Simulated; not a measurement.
# GaH4 (doublet): from Hartree-Fock to the top rungs, aug-cc-pVTZ

Aim: climb from Hartree-Fock through coupled cluster and multireference methods for GaH4 (doublet) at one geometry and basis, and see what each rung misses.

The runs use an electronic-structure code, Gaussian basis; aug-cc-pVTZ, core rule «outside noble gas», up to 14 orbitals frozen.

To be run: UHF; CCSD(T) on ROHF; CCSD(T) on UHF; BCCD(T) on ROHF; CCSDT(Q) on ROHF; CCSDT(Q) on UHF; CASSCF and NEVPT2, 7 electrons in 8 orbitals.

4 further runs of the same task are left out: 1 for a known fault of the program, 3 set aside as unsound or not needed.

## Step 1: The geometry

The geometry is a PBE0/def2-TZVPD stationary point (not a proven minimum) of the parent state, kept for this charge and spin. No spin-orbit coupling is included. The filled d shell of Ga may be among the frozen orbitals whatever the setting's name suggests; the logs give the count.

5 atoms, charge 0, spin multiplicity 2.

Atoms are counted from 1 here; the program's logs count them from 0.

Bond lengths: Ga1–H2 1.624 Å, Ga1–H3 1.624 Å, Ga1–H4 1.624 Å, Ga1–H5 1.624 Å. Angles: H2–Ga1–H3 109.5°, H2–Ga1–H4 109.5°, H2–Ga1–H5 109.5°, H3–Ga1–H4 109.5°, H3–Ga1–H5 109.5°, H4–Ga1–H5 109.5°.

Geometry (Å):

```
Ga    0.00000    0.00000    0.00000
H     0.93564    0.94378    0.93399
H    -0.94021   -0.93161    0.94159
H    -0.93541    0.93181   -0.94616
H     0.93998   -0.94398   -0.92942
```

In the tables R marks a restricted open-shell determinant and U an unrestricted one; 'valence' is the active space of 7 electrons in 8 orbitals; energies count from the table's Hartree-Fock row.

## Step 2: UHF

in.yaml

```yaml
crystal:
  periodic: [false, false, false]
  atoms:
    - {symbol: Ga, position_ang: [0.000000, 0.000000, 0.000000]}
    - {symbol: H, position_ang: [0.935644, 0.943776, 0.933994]}
    - {symbol: H, position_ang: [-0.940211, -0.931611, 0.941590]}
    - {symbol: H, position_ang: [-0.935412, 0.931813, -0.946158]}
    - {symbol: H, position_ang: [0.939979, -0.943978, -0.929425]}
basis:
  gaussian: {orbitals: aug-cc-pVTZ}
magnetization: {spin_polarized: true, initial_magnetization: 1}
hamiltonian: {xc: hf}
output: {orbitals: {seedname: orbitals}}
```

Run with:

```console
$ dft run in.yaml --threads 1 --pin off --events-out ev --progress --plain --max-ram 4096MiB --backend cpu
```

Output:

```text
Functional definition: HF
  name "HF"
  cite "Fock, Z. Phys. 61, 126 (1930) doi:10.1007/BF01340294"
  parent pbe
  exchange = exact_x
  correlation = 0
799 factors; their error is unknown
mean field evaluation 1: about -52392.0771 eV, gradient 9.2e0 eV
mean field evaluation 2: about -52392.9563 eV, gradient 3.5e0 eV
mean field evaluation 4: about -52393.1407 eV, gradient 8.3e-1 eV
mean field evaluation 8: about -52394.1532 eV, gradient 4.2e-1 eV
mean field evaluation 16: about -52394.1876 eV, gradient 5.9e-1 eV
mean field evaluation 32: about -52394.1535 eV, gradient 3.3e-4 eV
mean field evaluation 64: about -52394.2272 eV, gradient 2.7e-1 eV
mean field evaluation 96: about -52394.2508 eV, gradient 2.1e-1 eV
mean field evaluation 128: about -52394.1477 eV, gradient 3.8e-1 eV
mean field evaluation 160: about -52394.2134 eV, gradient 5.2e-1 eV
mean field evaluation 192: about -52394.1535 eV, gradient 3.4e-3 eV
mean field -52394.25809401 eV, -1925.4534708511 hartree, gradient 1.9e-5 eV, S^2 0.762813; 7 other end points of the search recorded, 0 dependent functions left out
reference -52394.25809401 eV, -1925.4534708511 hartree; 18, 17 occupied and 133, 134 virtual orbitals, 799 factors
Total energy: -52394.25809401 eV, -1925.4534708511 hartree
```

It took 15 s on 1 thread of AMD EPYC 7R13, shared host; peak memory 0.38 GiB.

From the report: ⟨S²⟩ of the determinant 0.763 (pure doublet: 0.75).

## Step 3: CCSD(T) on ROHF

in.yaml: that of step 2 with these lines changed.

```diff
@@ -10,4 +10,4 @@
   gaussian: {orbitals: aug-cc-pVTZ}
-magnetization: {spin_polarized: true, initial_magnetization: 1}
-hamiltonian: {xc: hf}
-output: {orbitals: {seedname: orbitals}}
+magnetization: {spin_polarized: false, initial_magnetization: 1}
+correlation: {method: ccsd_t, electrons: outside_noble_gas}
+output: {forces: true}
```

Run with:

```console
$ dft run in.yaml --threads 2 --pin off --events-out ev --progress --plain --max-ram 24576MiB --backend cuda --devices 0, --max-vram 18GiB
```

Output:

```text
Functional definition: HF
  name "HF"
  cite "Fock, Z. Phys. 61, 126 (1930) doi:10.1007/BF01340294"
  parent pbe
  exchange = exact_x
  correlation = 0
857 factors; integrals over basis functions are off by at most 7.7e-4 eV
mean field evaluation 1: about -52393.0253 eV, gradient 1.1e1 eV
mean field evaluation 2: about -52393.0268 eV, gradient 1.1e1 eV
mean field evaluation 4: about -52393.7433 eV, gradient 1.5e0 eV
mean field evaluation 8: about -52393.7483 eV, gradient 1.0e-1 eV
mean field evaluation 16: about -52394.1932 eV, gradient 2.9e-3 eV
mean field evaluation 32: about -52394.1933 eV, gradient 2.2e-3 eV
mean field evaluation 64: about -52393.7399 eV, gradient 8.7e-1 eV
mean field evaluation 96: about -52393.7122 eV, gradient 2.4e0 eV
mean field evaluation 128: about -52393.7479 eV, gradient 1.3e-3 eV
mean field evaluation 160: about -52393.7460 eV, gradient 4.7e-2 eV
mean field evaluation 192: about -52393.4551 eV, gradient 1.1e-1 eV
mean field evaluation 224: about -52393.7479 eV, gradient 1.4e-4 eV
mean field -52394.19325023 eV, -1925.4510878863 hartree, gradient 3.8e-6 eV, S^2 0.750000; 12 other end points of the search recorded, 0 dependent functions left out
mean field evaluation 256: about -52394.2076 eV, gradient 1.8e0 eV
mean field evaluation 288: about -52394.2589 eV, gradient 8.1e-2 eV
determinant -52394.19325023 eV, -1925.4510878863 hartree, with singles and doubles -52397.92288937 eV, -1925.5881495965 hartree
determinant -52393.74791071 eV, -1925.4347219606 hartree, with singles and doubles -52397.94635526 eV, -1925.5890119520 hartree
determinant -52393.45519742 eV, -1925.4239649457 hartree, with singles and doubles -52397.74478089 eV, -1925.5816042306 hartree
determinant -52394.19325023 eV, -1925.4510878863 hartree, with singles and doubles -52397.79835136 eV, -1925.5835729091 hartree
determinant -52393.74791071 eV, -1925.4347219606 hartree, with singles and doubles -52397.78925150 eV, -1925.5832384954 hartree
determinant -52394.19325023 eV, -1925.4510878863 hartree, with singles and doubles -52397.79976139 eV, -1925.5836247269 hartree
determinant -52393.74791071 eV, -1925.4347219606 hartree, with singles and doubles -52397.78927682 eV, -1925.5832394260 hartree
determinant -52393.45519742 eV, -1925.4239649457 hartree, with singles and doubles -52397.74467207 eV, -1925.5816002317 hartree
14 core orbitals not correlated: weight in the atoms' cores, before any rotation towards them, 0.997 or more for the frozen orbitals, at most 0.003 for the correlated occupied ones
reference -52393.74791071 eV, -1925.4347219606 hartree; 4, 3 occupied and 133, 134 virtual orbitals, 857 factors
second order -3.11223615 eV of doubles, -0.17728426 eV of singles
cycle   1  -3.76778939 eV  change   -5.4e-1 eV  update   6.5e-2
cycle   2  -4.03148070 eV  change   -2.6e-1 eV  update   2.6e-2
cycle   3  -4.03860538 eV  change   -7.1e-3 eV  update   6.8e-3
cycle   4  -4.04135980 eV  change   -2.8e-3 eV  update   2.8e-3
cycle   5  -4.04134130 eV  change    1.8e-5 eV  update   1.1e-3
cycle   6  -4.04109147 eV  change    2.5e-4 eV  update   3.9e-4
cycle   7  -4.04132015 eV  change   -2.3e-4 eV  update   1.5e-4
cycle   8  -4.04138944 eV  change   -6.9e-5 eV  update   5.2e-5
cycle   9  -4.04136429 eV  change    2.5e-5 eV  update   1.8e-5
cycle  10  -4.04136667 eV  change   -2.4e-6 eV  update   7.4e-6
cycle  11  -4.04136653 eV  change    1.4e-7 eV  update   2.9e-6
cycle  12  -4.04136682 eV  change   -2.9e-7 eV  update   9.1e-7
cycle  13  -4.04136645 eV  change    3.7e-7 eV  update   3.6e-7
perturbative correction -0.09854612 eV, -0.0036215030 hartree
WARN: these amplitudes may be one of several solutions (largest doubles amplitude 0.07, level shift 0.58 eV)
the calculation of the forces begins
Total energy: -52397.88782327 eV, -1925.5868609413 hartree
Atom 0 at     0.000000     0.000000     0.000000 Å, force     0.008262    -0.022008    -3.393202 eV/Å
Atom 1 at     0.935644     0.943776     0.933994 Å, force     0.163880     0.175788     1.338885 eV/Å
Atom 2 at    -0.940211    -0.931611     0.941590 Å, force    -0.170403    -0.158412     1.340239 eV/Å
Atom 3 at    -0.935412     0.931813    -0.946158 Å, force     0.101765    -0.100341     0.357955 eV/Å
Atom 4 at     0.939979    -0.943978    -0.929425 Å, force    -0.103504     0.104972     0.356123 eV/Å
Dipole moment:    -0.000964     0.002569     0.396052 e Å
```

It took 43 s on 1 × H100 (card shared with other runs) with 2 threads of AMD EPYC 7R13, shared host; peak host memory 1.3 GiB.

From the report: correlation -4.1399 eV; T1 0.030; largest double amplitude 0.07. The report flags that the cluster equations may have other roots.

## Step 4: CCSD(T) on UHF

in.yaml: that of step 3 with these lines changed.

```diff
@@ -10,3 +10,3 @@
   gaussian: {orbitals: aug-cc-pVTZ}
-magnetization: {spin_polarized: false, initial_magnetization: 1}
+magnetization: {spin_polarized: true, initial_magnetization: 1}
 correlation: {method: ccsd_t, electrons: outside_noble_gas}
```

Same command.

Output:

```text
Functional definition: HF
  name "HF"
  cite "Fock, Z. Phys. 61, 126 (1930) doi:10.1007/BF01340294"
  parent pbe
  exchange = exact_x
  correlation = 0
857 factors; integrals over basis functions are off by at most 7.7e-4 eV
mean field evaluation 1: about -52393.0754 eV, gradient 9.2e0 eV
mean field evaluation 2: about -52393.0768 eV, gradient 9.2e0 eV
mean field evaluation 4: about -52394.0973 eV, gradient 1.9e0 eV
mean field evaluation 8: about -52394.1542 eV, gradient 5.4e-2 eV
mean field evaluation 16: about -52394.1543 eV, gradient 8.9e-4 eV
mean field evaluation 32: about -52394.2345 eV, gradient 2.9e-1 eV
mean field evaluation 64: about -52394.1543 eV, gradient 7.8e-6 eV
mean field evaluation 96: about -52393.7655 eV, gradient 1.1e-6 eV
mean field evaluation 128: about -52394.1535 eV, gradient 1.5e0 eV
mean field evaluation 160: about -52394.2588 eV, gradient 3.2e-2 eV
mean field evaluation 192: about -52393.7653 eV, gradient 1.7e-1 eV
mean field evaluation 224: about -52393.7655 eV, gradient 1.5e-2 eV
mean field evaluation 256: about -52393.7655 eV, gradient 3.9e-4 eV
mean field evaluation 288: about -52394.1543 eV, gradient 1.4e-4 eV
mean field -52394.25885187 eV, -1925.4534987020 hartree, gradient 1.4e-6 eV, S^2 0.762813; 15 other end points of the search recorded, 0 dependent functions left out
determinant -52394.25885187 eV, -1925.4534987020 hartree, with singles and doubles -52397.92782071 eV, -1925.5883308198 hartree
determinant -52394.15430121 eV, -1925.4496565361 hartree, with singles and doubles -52397.93045092 eV, -1925.5884274784 hartree
determinant -52393.76551413 eV, -1925.4353688743 hartree, with singles and doubles -52397.88887644 eV, -1925.5868996446 hartree
determinant -52394.25885187 eV, -1925.4534987020 hartree, with singles and doubles -52397.80461320 eV, -1925.5838030274 hartree
determinant -52394.15430121 eV, -1925.4496565361 hartree, with singles and doubles -52397.80223698 eV, -1925.5837157030 hartree
determinant -52393.76551413 eV, -1925.4353688743 hartree, with singles and doubles -52397.75156584 eV, -1925.5818535731 hartree
14 core orbitals not correlated: weight in the atoms' cores, before any rotation towards them, 0.994 or more for the frozen orbitals, at most 0.004 for the correlated occupied ones
reference -52394.25885187 eV, -1925.4534987020 hartree; 4, 3 occupied and 133, 134 virtual orbitals, 857 factors
second order -2.81826626 eV of doubles, -0.00000000 eV of singles
cycle   1  -3.54576298 eV  change   -1.6e-6 eV  update   3.8e-6
cycle   2  -3.54576389 eV  change   -9.1e-7 eV  update   2.9e-6
cycle   3  -3.54576444 eV  change   -5.5e-7 eV  update   2.2e-6
cycle   4  -3.54576440 eV  change    3.4e-8 eV  update   1.9e-6
cycle   5  -3.54576456 eV  change   -1.6e-7 eV  update   1.8e-6
cycle   1  -3.54576625 eV  update   1.2e-6
cycle   2  -3.54576684 eV  change   -5.9e-7 eV  update   1.1e-6
cycle   3  -3.54576689 eV  change   -4.7e-8 eV  update   1.1e-6
cycle   4  -3.54576597 eV  change    9.2e-7 eV  update   1.0e-6
cycle   5  -3.54576521 eV  change    7.6e-7 eV  update   8.6e-7
cycle   6  -3.54576566 eV  change   -4.5e-7 eV  update   6.3e-7
cycle   7  -3.54576632 eV  change   -6.6e-7 eV  update   3.5e-7
perturbative correction -0.08650273 eV, -0.0031789166 hartree
the calculation of the forces begins
WARN: the results are in doubt because the forces break the atoms' symmetry
Total energy: -52397.89112092 eV, -1925.5869821275 hartree
Atom 0 at     0.000000     0.000000     0.000000 Å, force     2.307087     2.285984    -2.310487 eV/Å
Atom 1 at     0.935644     0.943776     0.933994 Å, force    -0.394042    -0.388945     0.561968 eV/Å
Atom 2 at    -0.940211    -0.931611     0.941590 Å, force    -0.958006    -0.949243     0.959423 eV/Å
Atom 3 at    -0.935412     0.931813    -0.946158 Å, force    -0.561385    -0.390014     0.393799 eV/Å
Atom 4 at     0.939979    -0.943978    -0.929425 Å, force    -0.393653    -0.557782     0.395296 eV/Å
Dipole moment:    -0.272258    -0.269768     0.272660 e Å
In doubt: the forces break the atoms' symmetry
```

Run time: 22 s. Hardware: 1 × H100 (card shared with other runs) with 2 threads of AMD EPYC 7R13, shared host; peak host memory 1.2 GiB.

From the report: ⟨S²⟩ of the determinant 0.763 (pure doublet: 0.75); correlation -3.6323 eV; T1 0.026; largest double amplitude 0.03. The program marks this result as in doubt; its last lines say why.

## Step 5: BCCD(T) on ROHF

in.yaml: that of step 4 with these lines changed.

```diff
@@ -10,4 +10,3 @@
   gaussian: {orbitals: aug-cc-pVTZ}
-magnetization: {spin_polarized: true, initial_magnetization: 1}
-correlation: {method: ccsd_t, electrons: outside_noble_gas}
-output: {forces: true}
+magnetization: {spin_polarized: false, initial_magnetization: 1}
+correlation: {method: bccd_t, electrons: outside_noble_gas}
```

Same command.

Output:

```text
Functional definition: HF
  name "HF"
  cite "Fock, Z. Phys. 61, 126 (1930) doi:10.1007/BF01340294"
  parent pbe
  exchange = exact_x
  correlation = 0
857 factors; integrals over basis functions are off by at most 7.7e-4 eV
mean field evaluation 1: about -52393.0253 eV, gradient 1.1e1 eV
mean field evaluation 2: about -52393.0268 eV, gradient 1.1e1 eV
mean field evaluation 4: about -52393.7433 eV, gradient 1.5e0 eV
mean field evaluation 8: about -52393.7483 eV, gradient 1.0e-1 eV
mean field evaluation 16: about -52394.1932 eV, gradient 2.9e-3 eV
mean field evaluation 32: about -52394.1933 eV, gradient 2.2e-3 eV
mean field evaluation 64: about -52393.7399 eV, gradient 8.7e-1 eV
mean field evaluation 96: about -52393.7122 eV, gradient 2.4e0 eV
mean field evaluation 128: about -52393.7479 eV, gradient 1.3e-3 eV
mean field evaluation 160: about -52393.7460 eV, gradient 4.7e-2 eV
mean field evaluation 192: about -52393.4551 eV, gradient 1.1e-1 eV
mean field evaluation 224: about -52393.7479 eV, gradient 1.4e-4 eV
mean field -52394.19325023 eV, -1925.4510878863 hartree, gradient 3.8e-6 eV, S^2 0.750000; 12 other end points of the search recorded, 0 dependent functions left out
mean field evaluation 256: about -52394.2076 eV, gradient 1.8e0 eV
mean field evaluation 288: about -52394.2589 eV, gradient 8.1e-2 eV
determinant -52394.19325023 eV, -1925.4510878863 hartree, with singles and doubles -52397.92288937 eV, -1925.5881495965 hartree
determinant -52393.74791071 eV, -1925.4347219606 hartree, with singles and doubles -52397.94635526 eV, -1925.5890119520 hartree
determinant -52393.45519742 eV, -1925.4239649457 hartree, with singles and doubles -52397.74478089 eV, -1925.5816042306 hartree
determinant -52394.19325023 eV, -1925.4510878863 hartree, with singles and doubles -52397.79835136 eV, -1925.5835729091 hartree
determinant -52393.74791071 eV, -1925.4347219606 hartree, with singles and doubles -52397.78925150 eV, -1925.5832384954 hartree
determinant -52394.19325023 eV, -1925.4510878863 hartree, with singles and doubles -52397.79976139 eV, -1925.5836247269 hartree
determinant -52393.74791071 eV, -1925.4347219606 hartree, with singles and doubles -52397.78927682 eV, -1925.5832394260 hartree
determinant -52393.45519742 eV, -1925.4239649457 hartree, with singles and doubles -52397.74467207 eV, -1925.5816002317 hartree
14 core orbitals not correlated: weight in the atoms' cores, before any rotation towards them, 0.997 or more for the frozen orbitals, at most 0.003 for the correlated occupied ones
reference -52393.74791071 eV, -1925.4347219606 hartree; 4, 3 occupied and 133, 134 virtual orbitals, 857 factors
second order -3.11223615 eV of doubles, -0.17728426 eV of singles
cycle   1  -4.04873705 eV  change   -7.4e-3 eV  update   4.6e-3
cycle   2  -4.04613435 eV  change    2.6e-3 eV  update   2.2e-3
cycle   3  -4.04441147 eV  change    1.7e-3 eV  update   1.0e-3
cycle   4  -4.04380793 eV  change    6.0e-4 eV  update   3.5e-4
cycle   5  -4.04367063 eV  change    1.4e-4 eV  update   1.1e-4
cycle   6  -4.04363796 eV  change    3.3e-5 eV  update   3.7e-5
cycle   7  -4.04364370 eV  change   -5.7e-6 eV  update   1.1e-5
cycle   8  -4.04364649 eV  change   -2.8e-6 eV  update   3.4e-6
perturbative correction -0.09566765 eV, -0.0035157213 hartree
WARN: these amplitudes may be one of several solutions (largest doubles amplitude 0.07, level shift 0.58 eV)
Total energy: -52397.88722485 eV, -1925.5868389496 hartree
```

Wall time 19 s (1 × H100 (card shared with other runs) with 2 threads of AMD EPYC 7R13, shared host); peak host memory 0.87 GiB.

From the report: correlation -4.1393 eV; largest double amplitude 0.07. The report flags that the cluster equations may have other roots.

## Step 6: CCSDT(Q) on ROHF

in.yaml: that of step 5 with these lines changed.

```diff
@@ -11,2 +11,2 @@
 magnetization: {spin_polarized: false, initial_magnetization: 1}
-correlation: {method: bccd_t, electrons: outside_noble_gas}
+correlation: {method: ccsdt_q, electrons: outside_noble_gas}
```

Launched as before.

Output:

```text
Functional definition: HF
  name "HF"
  cite "Fock, Z. Phys. 61, 126 (1930) doi:10.1007/BF01340294"
  parent pbe
  exchange = exact_x
  correlation = 0
1790 factors; integrals over basis functions are off by at most 2.0e-7 eV
mean field evaluation 1: about -52393.0253 eV, gradient 1.1e1 eV
mean field evaluation 2: about -52393.0268 eV, gradient 1.1e1 eV
mean field evaluation 4: about -52393.7433 eV, gradient 1.5e0 eV
mean field evaluation 8: about -52393.7479 eV, gradient 2.4e-4 eV
mean field evaluation 16: about -52394.1933 eV, gradient 4.4e-2 eV
mean field evaluation 32: about -52393.7480 eV, gradient 6.2e-5 eV
mean field evaluation 64: about -52392.8077 eV, gradient 1.1e1 eV
mean field evaluation 96: about -52394.1922 eV, gradient 3.8e-1 eV
mean field evaluation 128: about -52393.4508 eV, gradient 1.6e0 eV
mean field evaluation 160: about -52393.7479 eV, gradient 8.9e-2 eV
mean field evaluation 192: about -52393.7480 eV, gradient 6.7e-6 eV
mean field -52394.19329141 eV, -1925.4510893995 hartree, gradient 1.2e-6 eV, S^2 0.750000; 11 other end points of the search recorded, 0 dependent functions left out
mean field evaluation 224: about -52393.2162 eV, gradient 6.4e0 eV
mean field evaluation 256: about -52394.2589 eV, gradient 6.5e-4 eV
determinant -52394.19329141 eV, -1925.4510893995 hartree, with singles and doubles -52397.92295400 eV, -1925.5881519718 hartree
determinant -52393.74795008 eV, -1925.4347234075 hartree, with singles and doubles -52397.94642083 eV, -1925.5890143619 hartree
determinant -52393.45523596 eV, -1925.4239663620 hartree, with singles and doubles -52397.74482088 eV, -1925.5816057003 hartree
determinant -52394.19329141 eV, -1925.4510893995 hartree, with singles and doubles -52397.79838996 eV, -1925.5835743276 hartree
determinant -52393.74795008 eV, -1925.4347234075 hartree, with singles and doubles -52397.78929157 eV, -1925.5832399680 hartree
determinant -52394.19329141 eV, -1925.4510893995 hartree, with singles and doubles -52397.79980080 eV, -1925.5836261751 hartree
determinant -52393.74795008 eV, -1925.4347234075 hartree, with singles and doubles -52397.78931610 eV, -1925.5832408693 hartree
determinant -52393.45523596 eV, -1925.4239663620 hartree, with singles and doubles -52397.74471130 eV, -1925.5816016732 hartree
mean field evaluation 288: about -52393.7480 eV, gradient 6.6e-7 eV
14 core orbitals not correlated: weight in the atoms' cores, before any rotation towards them, 0.997 or more for the frozen orbitals, at most 0.003 for the correlated occupied ones
reference -52393.74795008 eV, -1925.4347234075 hartree; 4, 3 occupied and 133, 134 virtual orbitals, 1790 factors
second order -3.11226077 eV of doubles, -0.17728491 eV of singles
cycle   1  -3.76777693 eV  change   -5.4e-1 eV  update   6.9e-2
cycle   2  -4.14087002 eV  change   -3.7e-1 eV  update   3.2e-2
cycle   3  -4.15186713 eV  change   -1.1e-2 eV  update   1.1e-2
cycle   4  -4.15975036 eV  change   -7.9e-3 eV  update   5.8e-3
cycle   5  -4.16370710 eV  change   -4.0e-3 eV  update   1.9e-3
cycle   6  -4.16313084 eV  change    5.8e-4 eV  update   9.9e-4
cycle   7  -4.16297593 eV  change    1.5e-4 eV  update   3.9e-4
cycle   8  -4.16343107 eV  change   -4.6e-4 eV  update   1.7e-4
cycle   9  -4.16343287 eV  change   -1.8e-6 eV  update   7.8e-5
cycle  10  -4.16334660 eV  change    8.6e-5 eV  update   3.4e-5
cycle  11  -4.16334906 eV  change   -2.5e-6 eV  update   1.5e-5
cycle  12  -4.16336664 eV  change   -1.8e-5 eV  update   7.8e-6
cycle  13  -4.16337265 eV  change   -6.0e-6 eV  update   2.9e-6
cycle  14  -4.16337162 eV  change    1.0e-6 eV  update   1.4e-6
cycle  15  -4.16336987 eV  change    1.8e-6 eV  update   5.6e-7
cycle  16  -4.16336971 eV  change    1.6e-7 eV  update   2.3e-7
perturbative correction -0.00308177 eV, -0.0001132529 hartree
WARN: these amplitudes may be one of several solutions (largest doubles amplitude 0.07, level shift 0.58 eV)
Total energy: -52397.91440155 eV, -1925.5878376750 hartree
```

Wall time 40 s (1 × H100 (card shared with other runs) with 2 threads of AMD EPYC 7R13, shared host); peak host memory 1.1 GiB.

From the report: correlation -4.1665 eV; T1 0.030; largest double amplitude 0.07. The report flags that the cluster equations may have other roots.

(Continued in part 2 of 2.)
